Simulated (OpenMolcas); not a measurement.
# Pt³⁺ among point charges: CASSCF and CASPT2 levels and susceptibility, part 2 of 2

Aim: the splitting of the states of Pt³⁺ in the field of 5 point charges, its lowest levels with spin-orbit coupling and its magnetic susceptibility.

OpenMolcas 26.06; ANO-RCC-VTZP, DKH2, active space 7 electrons in 5 orbitals (5d), orbitals: per spin and parity. Surroundings: 5 point charges of -1.5 e arranged as a square pyramid (C4v), 1.92 Å from the ion, with the axial distance 2.285 Å. Earlier steps stand in the parts before.

## (6) CASPT2: IPEA 0.25, imaginary shift 0.1 (closed shells correlated: 4f 5s 5p)

a.inp

```
>>> COPY JOB001 $Project.JobIph
&CASPT2
Multistate=10 1 2 3 4 5 6 7 8 9 10
NoMult
Frozen=23
IPEA=0.25
Imaginary=0.1
MaxIter=60
WThr=0.0 0.3 0.05
PrWF=0.5
NoMix
>>> COPY JOB002 $Project.JobIph
&CASPT2
Multistate=40 1 2 3 4 5 6 7 8 9 10 11 12 13 14 15 16 17 18 19 20 21 22
23 24 25 26 27 28 29 30 31 32 33 34 35 36 37 38 39 40
NoMult
Frozen=23
IPEA=0.25
Imaginary=0.1
MaxIter=60
WThr=0.0 0.3 0.05
PrWF=0.5
NoMix
```

Log:

```text
Orbital specifications:
      -----------------------

      Symmetry species                           1
                                                 a
      Frozen orbitals                           23
      Inactive orbitals                         11
      Active orbitals                            5
      Secondary orbitals                        45
      Deleted orbitals                           0
      Number of basis functions                 84
Type of calculation                        SS-CASPT2
      Fock operator                              state-specific
      IPEA shift                                 0.25
      Real shift                                 0.00
      Imaginary shift                            0.10
      The input orbitals will be transformed to quasi-canonical
Reference energy:      -18400.0471272458
      E2 (Non-variational):      -0.5880703285
      Shift correction:          -0.0001794960
      E2 (Variational):          -0.5882498245
      Total energy:          -18400.6353770703
      Residual norm:              0.0000001783
      Reference weight:           0.92314
      Contributions to the CASPT2 correlation energy
      Active & Virtual Only:         -0.1422070614
      One Inactive Excited:          -0.2231739874
      Two Inactive Excited:          -0.2226892797
Reference energy:      -18400.0426430907
      E2 (Non-variational):      -0.5921751548
      Shift correction:          -0.0001948180
      E2 (Variational):          -0.5923699729
      Total energy:          -18400.6350130636
      Residual norm:              0.0000001458
      Reference weight:           0.92093
      Contributions to the CASPT2 correlation energy
      Active & Virtual Only:         -0.1453462400
      One Inactive Excited:          -0.2237284583
      Two Inactive Excited:          -0.2231004565
::    CASPT2 Root  1     Total energy: -18400.63537707
::    CASPT2 Root  2     Total energy: -18400.63501306
::    CASPT2 Root  3     Total energy: -18400.63501305
::    CASPT2 Root  4     Total energy: -18400.62137870
::    CASPT2 Root  5     Total energy: -18400.60381112
::    CASPT2 Root  6     Total energy: -18400.60381113
::    CASPT2 Root  7     Total energy: -18400.58056643
::    CASPT2 Root  8     Total energy: -18400.55948648
::    CASPT2 Root  9     Total energy: -18400.55948645
::    CASPT2 Root 10     Total energy: -18400.50217006
Orbital specifications:
      -----------------------

      Symmetry species                           1
                                                 a
      Frozen orbitals                           23
      Inactive orbitals                         11
      Active orbitals                            5
      Secondary orbitals                        45
      Deleted orbitals                           0
      Number of basis functions                 84
Type of calculation                        SS-CASPT2
      Fock operator                              state-specific
      IPEA shift                                 0.25
      Real shift                                 0.00
      Imaginary shift                            0.10
      The input orbitals will be transformed to quasi-canonical
Reference energy:      -18400.0131585324
      E2 (Non-variational):      -0.5915100944
      Shift correction:          -0.0001667332
      E2 (Variational):          -0.5916768276
      Total energy:          -18400.6048353600
      Residual norm:              0.0000000725
      Reference weight:           0.92292
      Contributions to the CASPT2 correlation energy
      Active & Virtual Only:         -0.1470060234
      One Inactive Excited:          -0.2199928367
      Two Inactive Excited:          -0.2245112344
Reference energy:      -18399.9999014235
      E2 (Non-variational):      -0.5974942571
      Shift correction:          -0.0001948429
      E2 (Variational):          -0.5976891000
      Total energy:          -18400.5975905235
      Residual norm:              0.0000001210
      Reference weight:           0.91996
      Contributions to the CASPT2 correlation energy
      Active & Virtual Only:         -0.1515216943
      One Inactive Excited:          -0.2211617750
      Two Inactive Excited:          -0.2248107877
::    CASPT2 Root  1     Total energy: -18400.60483536
::    CASPT2 Root  2     Total energy: -18400.59759052
::    CASPT2 Root  3     Total energy: -18400.59759050
::    CASPT2 Root  4     Total energy: -18400.58202448
::    CASPT2 Root  5     Total energy: -18400.59030888
::    CASPT2 Root  6     Total energy: -18400.57808035
::    CASPT2 Root  7     Total energy: -18400.57287914
::    CASPT2 Root  8     Total energy: -18400.57287894
::    CASPT2 Root  9     Total energy: -18400.56203004
::    CASPT2 Root 10     Total energy: -18400.55349872
::    CASPT2 Root 11     Total energy: -18400.55759808
::    CASPT2 Root 12     Total energy: -18400.55759807
::    CASPT2 Root 13     Total energy: -18400.54492245
::    CASPT2 Root 14     Total energy: -18400.54492244
::    CASPT2 Root 15     Total energy: -18400.54468316
::    CASPT2 Root 16     Total energy: -18400.54491724
::    CASPT2 Root 17     Total energy: -18400.54587751
::    CASPT2 Root 18     Total energy: -18400.53066467
::    CASPT2 Root 19     Total energy: -18400.53002570
::    CASPT2 Root 20     Total energy: -18400.53002574
::    CASPT2 Root 21     Total energy: -18400.52673877
::    CASPT2 Root 22     Total energy: -18400.52673877
::    CASPT2 Root 23     Total energy: -18400.51046006
::    CASPT2 Root 24     Total energy: -18400.51252685
::    CASPT2 Root 25     Total energy: -18400.50624370
::    CASPT2 Root 26     Total energy: -18400.50162785
::    CASPT2 Root 27     Total energy: -18400.50162785
::    CASPT2 Root 28     Total energy: -18400.49444323
::    CASPT2 Root 29     Total energy: -18400.48448495
::    CASPT2 Root 30     Total energy: -18400.48448496
```

Time for this run: 56 s (1 thread of Arm Neoverse N1, shared host).

SS-CASPT2: lowest energy less the reference's lowest, -0.5882 hartree; reference weights 0.911 to 0.923.

States without spin-orbit coupling:

| state | degeneracy | E (cm-1) | free-ion L (%) |
| --- | --- | --- | --- |
| quartet | 1 | 0 | F (91) |
| quartet | 2 | 80 | F (88) |
| quartet | 1 | 3072 | F (100) |
| doublet | 1 | 6703 | G (50) |
| quartet | 2 | 6928 | F (80) |
| doublet | 2 | 8293 | H (44) |
| doublet | 1 | 9891 | G (49) |
| doublet | 1 | 11710 | G (68) |
| quartet | 1 | 12030 | F (100) |
| doublet | 1 | 12575 | P (76) |
| doublet | 2 | 13717 | H (56) |
| doublet | 1 | 16098 | G (57) |
| quartet | 2 | 16656 | P (68) |
| doublet | 2 | 17071 | P (25) |
| doublet | 1 | 17970 | G (85) |
| doublet | 1 | 19643 | D (51) |
| doublet | 2 | 19852 | G (64) |
| doublet | 1 | 19854 | H (52) |
| doublet | 1 | 19905 | H (72) |
| doublet | 1 | 22982 | D (55) |
| doublet | 2 | 23122 | D (39) |
| doublet | 2 | 23843 | P (45) |
| doublet | 1 | 26963 | D (65) |
| doublet | 1 | 27416 | G (54) |

With spin-orbit coupling:

| E (cm-1) | Degeneracy | 2S+1 | g |
| --- | --- | --- | --- |
| 0 | 2 | 4 | 1.32 6.10 6.10 |
| 460 | 2 | 4 | 1.66 1.66 3.76 |
| 2070 | 2 | 4 | 0.79 0.79 6.15 |
| 3490 | 2 | 4 | 2.51 3.71 3.71 |
| 4430 | 2 | 4 | 0.20 3.79 3.79 |
| 7310 | 2 | 4 | 0.68 0.68 4.29 |
| 8650 | 2 | 4 | 2.86 2.86 3.22 |
| 10540 | 2 | 4 | 0.62 1.41 1.41 |
| 10600 | 2 | 4 | 2.26 3.66 3.66 |
| 14380 | 2 | 4 | 1.25 1.25 4.90 |
| 15220 | 2 | 4 | 0.40 4.08 4.08 |
| 15890 | 2 | 4 | 2.23 2.23 3.41 |
| 15910 | 2 | 2 | 3.07 3.07 3.72 |
| 16620 | 2 | 2 | 0.35 2.05 2.05 |
| 17160 | 2 | 4 | 0.31 2.10 2.10 |
| 17930 | 2 | 4 | 0.48 3.64 3.64 |
| 18960 | 2 | 4 | 1.18 1.18 2.34 |
| 19660 | 2 | 2 | 1.08 1.42 1.42 |
| 19660 | 2 | 2 | 0.30 0.30 5.28 |
| 21080 | 2 | 2 | 0.18 1.61 1.61 |
| 22980 | 2 | 4 | 0.48 0.48 1.99 |
| 23060 | 2 | 2 | 0.41 2.23 2.23 |
| 23960 | 2 | 4 | 1.08 1.08 1.19 |
| 24030 | 2 | 4 | 0.66 1.08 1.08 |

Powder χT (cm³ K/mol): 2.40 at 2 K, 2.42 at 5 K, 2.45 at 10 K, 2.52 at 20 K, 2.71 at 50 K, 3.04 at 100 K, 3.33 at 150 K, 3.57 at 200 K, 3.73 at 250 K, 3.86 at 300 K.

## (7) The methods side by side

A. CASSCF
B. SS-CASPT2, IPEA 0.25, imaginary shift 0.1 (closed shells correlated: 4f 5s 5p)

| method | ground state | first state of that spin (cm-1) | first gap with spin-orbit (cm-1) | χT at 300 K |
| --- | --- | --- | --- | --- |
| A | quartet | quartet 984.2 | 794.3 | 3.52 |
| B | quartet | quartet 79.89 | 464.7 | 3.86 |

## (8) Outcome

This closing draws on all 2 parts.

```
                                            quantity                                                                           value
                                              method  SS-CASPT2, IPEA 0.25, imaginary shift 0.1 (closed shells correlated: 4f 5s 5p)
                              spin-free ground state                                             quartet, 1-fold in its orbital part
first state of the same spin within the active space                                                            quartet at 79.9 cm⁻¹
                                        lowest level                                                    2-fold, g = 1.32, 6.10, 6.10
                                          next level                                                                      464.7 cm⁻¹
                                         χT at 300 K                                                                  3.86 cm³ K/mol
                           effective moment at 300 K                                                                         5.55 μB
```

Cost by method:

| method | time of its own steps | time with the reference |
| --- | --- | --- |
| A. CASSCF | 23 s | 23 s |
| B. SS-CASPT2, IPEA 0.25, imaginary shift 0.1, +4f 5s 5p | 56 s | 79 s |

Times are of one thread on a shared host.

The spin-free ground state (quartet) comes to 91 % from free-ion F terms and keeps the highest spin of the shell. χT at 300 K is 3.86, against 1.88 cm³ K/mol for the spin alone, so orbital moment adds to it. An active space of the d shell alone favours high spin; real ions in strong fields can be low spin. The field of point charges can differ much from that of real complexes. With metal d orbitals alone active, the gaps between spin states are rough; where two lie within a few thousand cm-1, their order is open. This is an electrostatic model: the charges have no orbitals.
